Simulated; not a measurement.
# SiC: two normal modes frozen in, part 2 of 2

How does the energy of SiC (F-43m, No. 216; 4 atoms in the cell) change over two coordinates at once? A grid of runs gives the map.

DFT LDA, scalar-relativistic, plane waves, PAW.

## 7. Grid point (−0.060 Å, −0.020 Å)

The COD entry's cell or inner coordinates are ideal or old and differ from later refinements, so a difference from it is no clean test against experiment.

Input file input.yaml:

```yaml
crystal:
  lattice:
    - [0.0, -2.1644105396, -2.1644105396]
    - [0.0, 2.1644105396, -2.1644105396]
    - [4.3288210792, 0.0, 0.0]
  atoms:
    - { symbol: Si, position: [0.5138605867, 0.5138605867, 0.5] }
    - { symbol: Si, position: [-0.0138605867, -0.0138605867, 0.0] }
    - { symbol: C, position: [0.0093834953, 0.4906165047, 0.2454260064] }
    - { symbol: C, position: [0.4906165047, 0.0093834953, 0.7545739936] }
basis:
  ecutwfc: 520.0
kpoints:
  mp_grid: { grid: [10, 10, 6] }
hamiltonian:
  xc: lda
  pseudopotentials: { kind: paw, paw: { folder: soft_1 } }
scf:
  occupations: { method: gaussian, width: 0.05 }
output:
  forces: true
  stress: true
  eigenvalues: true
```

Command:

```console
> dft run input.yaml --threads 1 --pin off --max-ram 2048MiB --backend cpu --events-out ev --progress --plain --runs-dir out
```

What it wrote, shortened:

```text
Warning: <dir> the record states the generating functional pbe (its physics header spells it `PBE`), which answers neither for hamiltonian.xc's functional nor for the lda family's — results may be inconsistent (PPs are generated against a specific XC)
[...]
Warning: RAYON_NUM_THREADS=1 ignored (pool sized by the plan → 1); use --threads N
[...]
Pseudopotentials: kind: paw
Pseudopotential: Si, paw, valence charge 4, recommended cutoff 420 eV (normal), <dir>
Pseudopotential: C, paw, valence charge 4, recommended cutoff 420 eV (normal), <dir>
Functional definition: SPW92
[...]
  atom   1  Si     0.00000000     0.00000000     0.81655528
  atom   2  Si     0.00000000     0.00000000    -0.82730187
  atom   3  C      0.59917846     0.23893937     0.00537337
  atom   4  C     -0.59917846    -0.23893937     0.00537337
[...]
--- Stress (GPa, compression-positive) ---
        0.157698      -0.185184       0.000000
       -0.185184       0.001801       0.000000
        0.000000       0.000000      -0.182378
  P = ⅓ Tr σ = -0.0076 GPa (-0.076 kbar)
--- Band table (eV; the first three rows and the last of 172) ---
  k-point 0: bands = ["-5.9826", "-0.7844", "1.6219", "6.2687", "6.2825", "9.4694", "9.5031", "9.5228", "10.8170", "13.7667", "15.9194", "16.8405"]
[...]
```

Run time: 4.4 s. Hardware: 1 thread of AMD EPYC 9R45 (Zen 5), shared host; peak memory 0.46 GiB.

That is 71 meV from the zero.

## 8. Point (−0.012 Å, −0.020 Å)

Input file input.yaml:

```yaml
crystal:
  lattice:
    - [0.0, -2.1644105396, -2.1644105396]
    - [0.0, 2.1644105396, -2.1644105396]
    - [4.3288210792, 0.0, 0.0]
  atoms:
    - { symbol: Si, position: [0.5027721173, 0.5027721173, 0.5] }
    - { symbol: Si, position: [-0.0027721173, -0.0027721173, 0.0] }
    - { symbol: C, position: [0.0018766991, 0.4981233009, 0.2454260064] }
    - { symbol: C, position: [0.4981233009, 0.0018766991, 0.7545739936] }
basis:
  ecutwfc: 520.0
kpoints:
  mp_grid: { grid: [10, 10, 6] }
hamiltonian:
  xc: lda
  pseudopotentials: { kind: paw, paw: { folder: soft_1 } }
scf:
  occupations: { method: gaussian, width: 0.05 }
output:
  forces: true
  stress: true
  eigenvalues: true
```

Command:

```console
> dft run input.yaml --threads 1 --pin off --max-ram 2048MiB --backend cpu --events-out ev --progress --plain --runs-dir out
```

What it wrote, shortened:

```text
[...]
SCF converged after 8 iterations
Free energy (F): -1704.401255 eV
[...]
E sigma→0 (E₀):  -1704.401255 eV
Fermi energy:    10.151519 eV
[...]
--- Forces (eV/Å), atoms counted from 1 ---
  atom   1  Si     0.00000000     0.00000000     0.16387295
  atom   2  Si     0.00000000     0.00000000    -0.16605076
  atom   3  C      0.60214748     0.04763948     0.00108875
  atom   4  C     -0.60214748    -0.04763948     0.00108875
[...]
--- Stress (GPa, compression-positive) ---
        0.009926      -0.037340       0.000000
       -0.037340       0.152742       0.000000
        0.000000       0.000000       0.145411
  P = ⅓ Tr σ = 0.1027 GPa (1.027 kbar)
--- Band table (eV; the first three rows and the last of 172) ---
  k-point 0: bands = ["-5.9824", "-0.7829", "1.6164", "6.2615", "6.2620", "9.4861", "9.5028", "9.5041", "10.8160", "13.7662", "15.9886", "16.8333"]
[...]
```

Run time: 4.5 s. Hardware: 1 thread of AMD EPYC 9R45 (Zen 5), shared host; peak memory 0.46 GiB.

That is 14 meV from the zero.

## 9. The run at (−0.036 Å, −0.020 Å)

Input file input.yaml:

```yaml
crystal:
  lattice:
    - [0.0, -2.1644105396, -2.1644105396]
    - [0.0, 2.1644105396, -2.1644105396]
    - [4.3288210792, 0.0, 0.0]
  atoms:
    - { symbol: Si, position: [0.508316352, 0.508316352, 0.5] }
    - { symbol: Si, position: [-0.008316352, -0.008316352, 0.0] }
    - { symbol: C, position: [0.0056300972, 0.4943699028, 0.2454260064] }
    - { symbol: C, position: [0.4943699028, 0.0056300972, 0.7545739936] }
basis:
  ecutwfc: 520.0
kpoints:
  mp_grid: { grid: [10, 10, 6] }
hamiltonian:
  xc: lda
  pseudopotentials: { kind: paw, paw: { folder: soft_1 } }
scf:
  occupations: { method: gaussian, width: 0.05 }
output:
  forces: true
  stress: true
  eigenvalues: true
```

Command:

```console
> dft run input.yaml --threads 1 --pin off --max-ram 2048MiB --backend cpu --events-out ev --progress --plain --runs-dir out
```

What it wrote, shortened:

```text
[...]
SCF converged after 8 iterations
Free energy (F): -1704.382330 eV
[...]
E sigma→0 (E₀):  -1704.382330 eV
Fermi energy:    10.151755 eV
[...]
--- Forces (eV/Å), atoms counted from 1 ---
  atom   1  Si     0.00000000     0.00000000     0.49104400
  atom   2  Si     0.00000000     0.00000000    -0.49754727
  atom   3  C      0.60115659     0.14310975     0.00325155
  atom   4  C     -0.60115659    -0.14310975     0.00325155
[...]
--- Stress (GPa, compression-positive) ---
        0.058934      -0.111713       0.000000
       -0.111713       0.102132       0.000000
        0.000000       0.000000       0.036059
  P = ⅓ Tr σ = 0.0657 GPa (0.657 kbar)
--- Band table (eV; the first three rows and the last of 172) ---
  k-point 0: bands = ["-5.9825", "-0.7834", "1.6183", "6.2639", "6.2688", "9.4792", "9.5029", "9.5117", "10.8163", "13.7664", "15.9654", "16.8373"]
[...]
```

It took 4.3 s on 1 thread of AMD EPYC 9R45 (Zen 5), shared host; peak memory 0.46 GiB.

Energy on the map's scale: 33 meV.

## 10. The run at (−0.060 Å, −0.079 Å)

Input file input.yaml:

```yaml
crystal:
  lattice:
    - [0.0, -2.1644105396, -2.1644105396]
    - [0.0, 2.1644105396, -2.1644105396]
    - [4.3288210792, 0.0, 0.0]
  atoms:
    - { symbol: Si, position: [0.5138605867, 0.5138605867, 0.5] }
    - { symbol: Si, position: [-0.0138605867, -0.0138605867, 0.0] }
    - { symbol: C, position: [0.0093834953, 0.4906165047, 0.2317040255] }
    - { symbol: C, position: [0.4906165047, 0.0093834953, 0.7682959745] }
basis:
  ecutwfc: 520.0
kpoints:
  mp_grid: { grid: [10, 10, 6] }
hamiltonian:
  xc: lda
  pseudopotentials: { kind: paw, paw: { folder: soft_1 } }
scf:
  occupations: { method: gaussian, width: 0.05 }
output:
  forces: true
  stress: true
  eigenvalues: true
```

Command:

```console
> dft run input.yaml --threads 1 --pin off --max-ram 2048MiB --backend cpu --events-out ev --progress --plain --runs-dir out
```

What it wrote, shortened:

```text
Warning: <dir> the record states the generating functional pbe (its physics header spells it `PBE`), which answers neither for hamiltonian.xc's functional nor for the lda family's — results may be inconsistent (PPs are generated against a specific XC)
[...]
Warning: RAYON_NUM_THREADS=1 ignored (pool sized by the plan → 1); use --threads N
[...]
Pseudopotentials: kind: paw
Pseudopotential: Si, paw, valence charge 4, recommended cutoff 420 eV (normal), <dir>
Pseudopotential: C, paw, valence charge 4, recommended cutoff 420 eV (normal), <dir>
Functional definition: SPW92
[...]
  atom   1  Si     0.00000000     0.00000000     0.79772378
  atom   2  Si     0.00000000     0.00000000    -0.84044236
  atom   3  C      2.38672182     0.22038819     0.02135892
  atom   4  C     -2.38672182    -0.22038819     0.02135892
[...]
--- Stress (GPa, compression-positive) ---
       -0.172047      -0.744984       0.000000
       -0.744984       1.904655       0.000000
        0.000000       0.000000       1.704799
  P = ⅓ Tr σ = 1.1458 GPa (11.458 kbar)
--- Band table (eV; the first three rows and the last of 172) ---
  k-point 0: bands = ["-5.9944", "-0.7627", "1.6258", "6.2277", "6.2414", "9.2901", "9.5349", "9.5664", "11.0106", "13.7603", "15.8165", "16.8075"]
[...]
```

Run time: 4.3 s. Hardware: 1 thread of AMD EPYC 9R45 (Zen 5), shared host; peak memory 0.46 GiB.

On the map this point reads 249 meV.

## 11. Grid point (0.000 Å, −0.020 Å)

Input file input.yaml:

```yaml
crystal:
  lattice:
    - [0.0, -2.1644105396, -2.1644105396]
    - [0.0, 2.1644105396, -2.1644105396]
    - [4.3288210792, 0.0, 0.0]
  atoms:
    - { symbol: Si, position: [0.5, 0.5, 0.5] }
    - { symbol: Si, position: [0.0, 0.0, 0.0] }
    - { symbol: C, position: [0.0, 0.5, 0.2454260064] }
    - { symbol: C, position: [0.5, 0.0, 0.7545739936] }
basis:
  ecutwfc: 520.0
kpoints:
  mp_grid: { grid: [10, 10, 6] }
hamiltonian:
  xc: lda
  pseudopotentials: { kind: paw, paw: { folder: soft_1 } }
scf:
  occupations: { method: gaussian, width: 0.05 }
output:
  forces: true
  stress: true
  eigenvalues: true
```

Command:

```console
> dft run input.yaml --threads 1 --pin off --max-ram 2048MiB --backend cpu --events-out ev --progress --plain --runs-dir out
```

What it wrote, shortened:

```text
[...]
SCF converged after 8 iterations
Free energy (F): -1704.403622 eV
[...]
E sigma→0 (E₀):  -1704.403622 eV
Fermi energy:    10.151542 eV
[...]
--- Forces (eV/Å), atoms counted from 1 ---
  atom   1  Si     0.00000000    -0.00000000    -0.00000000
  atom   2  Si     0.00000000    -0.00000000    -0.00000000
  atom   3  C      0.60225793    -0.00000000     0.00000000
  atom   4  C     -0.60225793    -0.00000000     0.00000000
[...]
--- Stress (GPa, compression-positive) ---
        0.003906       0.000000       0.000000
        0.000000       0.159182       0.000000
        0.000000       0.000000       0.159182
  P = ⅓ Tr σ = 0.1074 GPa (1.074 kbar)
--- Band table (eV; the first three rows and the last of 84) ---
  k-point 0: bands = ["-5.9824", "-0.7829", "1.6162", "6.2612", "6.2612", "9.4874", "9.5028", "9.5028", "10.8160", "13.7662", "15.9916", "16.8325"]
[...]
```

It took 2.1 s on 1 thread of AMD EPYC 9R45 (Zen 5), shared host; peak memory 0.39 GiB.

On the map this point reads 12 meV.

## 12. The run at (−0.036 Å, −0.079 Å)

input.yaml, as its differences from that of step 11:

```diff
@@ -6,6 +6,6 @@
   atoms:
-    - { symbol: Si, position: [0.5, 0.5, 0.5] }
-    - { symbol: Si, position: [0.0, 0.0, 0.0] }
-    - { symbol: C, position: [0.0, 0.5, 0.2454260064] }
-    - { symbol: C, position: [0.5, 0.0, 0.7545739936] }
+    - { symbol: Si, position: [0.508316352, 0.508316352, 0.5] }
+    - { symbol: Si, position: [-0.008316352, -0.008316352, 0.0] }
+    - { symbol: C, position: [0.0056300972, 0.4943699028, 0.2317040255] }
+    - { symbol: C, position: [0.4943699028, 0.0056300972, 0.7682959745] }
 basis:
```

Command:

```console
> dft run input.yaml --threads 1 --pin off --max-ram 2048MiB --backend cpu --events-out ev --progress --plain --runs-dir out
```

What it wrote, shortened:

```text
Warning: <dir> the record states the generating functional pbe (its physics header spells it `PBE`), which answers neither for hamiltonian.xc's functional nor for the lda family's — results may be inconsistent (PPs are generated against a specific XC)
[...]
Warning: RAYON_NUM_THREADS=1 ignored (pool sized by the plan → 1); use --threads N
[...]
Pseudopotentials: kind: paw
Pseudopotential: Si, paw, valence charge 4, recommended cutoff 420 eV (normal), <dir>
Pseudopotential: C, paw, valence charge 4, recommended cutoff 420 eV (normal), <dir>
Functional definition: SPW92
[...]
  atom   1  Si     0.00000000     0.00000000     0.47967643
  atom   2  Si     0.00000000     0.00000000    -0.50552736
  atom   3  C      2.39472633     0.13193568     0.01292477
  atom   4  C     -2.39472633    -0.13193568     0.01292477
[...]
--- Stress (GPa, compression-positive) ---
       -0.272944      -0.449447       0.000000
       -0.449447       2.003054       0.000000
        0.000000       0.000000       1.931287
  P = ⅓ Tr σ = 1.2205 GPa (12.205 kbar)
--- Band table (eV; the first three rows and the last of 172) ---
  k-point 0: bands = ["-5.9943", "-0.7617", "1.6222", "6.2227", "6.2277", "9.3055", "9.5351", "9.5471", "11.0125", "13.7596", "15.8658", "16.7939"]
[...]
```

Wall time 4.4 s (1 thread of AMD EPYC 9R45 (Zen 5), shared host); peak memory 0.46 GiB.

Energy on the map's scale: 211 meV.

## 13. The run at (0.000 Å, −0.079 Å)

Input file input.yaml:

```yaml
crystal:
  lattice:
    - [0.0, -2.1644105396, -2.1644105396]
    - [0.0, 2.1644105396, -2.1644105396]
    - [4.3288210792, 0.0, 0.0]
  atoms:
    - { symbol: Si, position: [0.5, 0.5, 0.5] }
    - { symbol: Si, position: [0.0, 0.0, 0.0] }
    - { symbol: C, position: [0.0, 0.5, 0.2317040255] }
    - { symbol: C, position: [0.5, 0.0, 0.7682959745] }
basis:
  ecutwfc: 520.0
kpoints:
  mp_grid: { grid: [10, 10, 6] }
hamiltonian:
  xc: lda
  pseudopotentials: { kind: paw, paw: { folder: soft_1 } }
scf:
  occupations: { method: gaussian, width: 0.05 }
output:
  forces: true
  stress: true
  eigenvalues: true
```

Command:

```console
> dft run input.yaml --threads 1 --pin off --max-ram 2048MiB --backend cpu --events-out ev --progress --plain --runs-dir out
```

What it wrote, shortened:

```text
Warning: <dir> the record states the generating functional pbe (its physics header spells it `PBE`), which answers neither for hamiltonian.xc's functional nor for the lda family's — results may be inconsistent (PPs are generated against a specific XC)
[...]
Warning: RAYON_NUM_THREADS=1 ignored (pool sized by the plan → 1); use --threads N
[...]
Pseudopotentials: kind: paw
Pseudopotential: Si, paw, valence charge 4, recommended cutoff 420 eV (normal), <dir>
Pseudopotential: C, paw, valence charge 4, recommended cutoff 420 eV (normal), <dir>
Functional definition: SPW92
[...]
--- Forces (eV/Å), atoms counted from 1 ---
  atom   1  Si     0.00000000     0.00000000    -0.00000000
  atom   2  Si     0.00000000    -0.00000000    -0.00000000
  atom   3  C      2.39921258     0.00000000     0.00000000
  atom   4  C     -2.39921258    -0.00000000     0.00000000
[...]
--- Stress (GPa, compression-positive) ---
       -0.329253       0.000000       0.000000
        0.000000       2.058905       0.000000
        0.000000       0.000000       2.058905
  P = ⅓ Tr σ = 1.2629 GPa (12.629 kbar)
--- Band table (eV; the first three rows and the last of 84) ---
  k-point 0: bands = ["-5.9942", "-0.7611", "1.6202", "6.2199", "6.2199", "9.3152", "9.5352", "9.5352", "11.0136", "13.7592", "15.8943", "16.7861"]
[...]
```

Run time: 2.1 s. Hardware: 1 thread of AMD EPYC 9R45 (Zen 5), shared host; peak memory 0.4 GiB.

Energy on the map's scale: 190 meV.

## 14. Grid point (−0.048 Å, −0.079 Å)

input.yaml, as its differences from that of step 13:

```diff
@@ -6,6 +6,6 @@
   atoms:
-    - { symbol: Si, position: [0.5, 0.5, 0.5] }
-    - { symbol: Si, position: [0.0, 0.0, 0.0] }
-    - { symbol: C, position: [0.0, 0.5, 0.2317040255] }
-    - { symbol: C, position: [0.5, 0.0, 0.7682959745] }
+    - { symbol: Si, position: [0.5110884694, 0.5110884694, 0.5] }
+    - { symbol: Si, position: [-0.0110884694, -0.0110884694, 0.0] }
+    - { symbol: C, position: [0.0075067962, 0.4924932038, 0.2317040255] }
+    - { symbol: C, position: [0.4924932038, 0.0075067962, 0.7682959745] }
 basis:
```

Command:

```console
> dft run input.yaml --threads 1 --pin off --max-ram 2048MiB --backend cpu --events-out ev --progress --plain --runs-dir out
```

What it wrote, shortened:

```text
[...]
SCF converged after 8 iterations
Free energy (F): -1704.187858 eV
[...]
E sigma→0 (E₀):  -1704.187858 eV
Fermi energy:    10.165469 eV
[...]
--- Forces (eV/Å), atoms counted from 1 ---
  atom   1  Si     0.00000000     0.00000000     0.63895949
  atom   2  Si     0.00000000     0.00000000    -0.67329800
  atom   3  C      2.39122527     0.17609491     0.01716869
  atom   4  C     -2.39122527    -0.17609491     0.01716869
[...]
--- Stress (GPa, compression-positive) ---
       -0.228911      -0.597826       0.000000
       -0.597826       1.959876       0.000000
        0.000000       0.000000       1.832152
  P = ⅓ Tr σ = 1.1877 GPa (11.877 kbar)
--- Band table (eV; the first three rows and the last of 172) ---
  k-point 0: bands = ["-5.9943", "-0.7621", "1.6238", "6.2249", "6.2337", "9.2985", "9.5350", "9.5558", "11.0116", "13.7599", "15.8440", "16.7999"]
[...]
```

Wall time 4.4 s (1 thread of AMD EPYC 9R45 (Zen 5), shared host); peak memory 0.46 GiB.

That is 228 meV from the zero.

## 15. The map

36 points were computed, 85 more follow by symmetry. Energies in meV, from the relaxed high-symmetry cell:

| amplitude of mode 12 (830 cm⁻¹), largest displacement (Å) ↓, amplitude of mode 4 (365 cm⁻¹), largest displacement (Å) → | −0.060 | −0.048 | −0.036 | −0.024 | −0.012 | 0.000 | 0.012 | 0.024 | 0.036 | 0.048 | 0.060 |
| --- | --- | --- | --- | --- | --- | --- | --- | --- | --- | --- | --- |
| 0.099 | 355 | 334 | 318 | 306 | 299 | 297 | 299 | 306 | 318 | 334 | 355 |
| 0.079 | 249 | 228 | 211 | 200 | 193 | 190 | 193 | 200 | 211 | 228 | 249 |
| 0.059 | 166 | 145 | 128 | 117 | 110 | 107 | 110 | 117 | 128 | 145 | 166 |
| 0.040 | 107 | 85 | 69 | 57 | 50 | 48 | 50 | 57 | 69 | 85 | 107 |
| 0.020 | 71 | 50 | 33 | 21 | 14 | 12 | 14 | 21 | 33 | 50 | 71 |
| 0.000 | 59 | 38 | 21 | 9 | 2 | 0 | 2 | 9 | 21 | 38 | 59 |
| −0.020 | 71 | 50 | 33 | 21 | 14 | 12 | 14 | 21 | 33 | 50 | 71 |
| −0.040 | 107 | 85 | 69 | 57 | 50 | 48 | 50 | 57 | 69 | 85 | 107 |
| −0.059 | 166 | 145 | 128 | 117 | 110 | 107 | 110 | 117 | 128 | 145 | 166 |
| −0.079 | 249 | 228 | 211 | 200 | 193 | 190 | 193 | 200 | 211 | 228 | 249 |
| −0.099 | 355 | 334 | 318 | 306 | 299 | 297 | 299 | 306 | 318 | 334 | 355 |

The largest force on an atom (eV/Å) at each point:

```tsv
amplitude of mode 12 (830 cm⁻¹), largest displacement (Å) ↓, amplitude of mode 4 (365 cm⁻¹), largest displacement (Å) →	−0.060	−0.048	−0.036	−0.024	−0.012	0.000	0.012	0.024	0.036	0.048	0.060
0.099	2.98	2.99	2.99	2.99	2.99	2.99	2.99	2.99	2.99	2.99	2.98
0.079	2.40	2.40	2.40	2.40	2.40	2.40	2.40	2.40	2.40	2.40	2.40
0.059	1.81	1.81	1.80	1.80	1.80	1.80	1.80	1.80	1.80	1.81	1.81
0.040	1.22	1.21	1.21	1.21	1.20	1.20	1.20	1.21	1.21	1.21	1.22
0.020	0.83	0.66	0.62	0.61	0.60	0.60	0.60	0.61	0.62	0.66	0.83
0.000	0.82	0.66	0.49	0.33	0.17	0.00	0.17	0.33	0.49	0.66	0.82
−0.020	0.83	0.66	0.62	0.61	0.60	0.60	0.60	0.61	0.62	0.66	0.83
−0.040	1.22	1.21	1.21	1.21	1.20	1.20	1.20	1.21	1.21	1.21	1.22
−0.059	1.81	1.81	1.80	1.80	1.80	1.80	1.80	1.80	1.80	1.81	1.81
−0.079	2.40	2.40	2.40	2.40	2.40	2.40	2.40	2.40	2.40	2.40	2.40
−0.099	2.98	2.99	2.99	2.99	2.99	2.99	2.99	2.99	2.99	2.99	2.98
```

## 16. Results

What follows sums up all 2 parts. Changes of volume or cell count from the first structure of part 1.

| quantity | value |
| --- | --- |
| relaxed cell (conventional) | a = 4.329 Å, b = 4.329 Å, c = 4.329 Å, α = 90.00°, β = 90.00°, γ = 90.00° |
| space group (0.01 Å) | F-43m (No. 216) |
| volume | 10.14 Å³/atom |
| lowest point | (0.000 Å, 0.000 Å), 0 meV |
| highest computed point | (−0.060 Å, −0.099 Å), 355 meV above the lowest |
| modes | 12 from 0 to 830 cm⁻¹ |
| largest force on an atom (eV/Å) | 0.00 at (0.000 Å, 0.000 Å) to 2.99 at (0.000 Å, −0.099 Å); 0.00 at the lowest point |
| time for all points | 2.3 min on 1 thread, shared host |

The cell shrank by 1.3 % in volume on relaxing. LDA usually gives cells that are too small. A measured lattice constant a of SiC is 4.3589 Å (powder; quoted in “On-Demand CMOS-Compatible Fabrication of Ultrathin Self-Aligned SiC Nanowire Arrays”, 2018, pmc:6267454); the calculated 4.329 Å misses it by -0.7 %. That is the cell relaxed with LDA, without thermal expansion or zero-point motion. No mode of this cell is imaginary beyond 10 cm⁻¹; other wave vectors were not probed. The lowest computed point is at (0.000 Å, 0.000 Å), which is the relaxed high-symmetry cell itself. No other kind of well shows on this grid. The highest computed point, (−0.060 Å, −0.099 Å), lies 355 meV above the lowest. Round the minimum the two coordinates are nearly uncoupled.
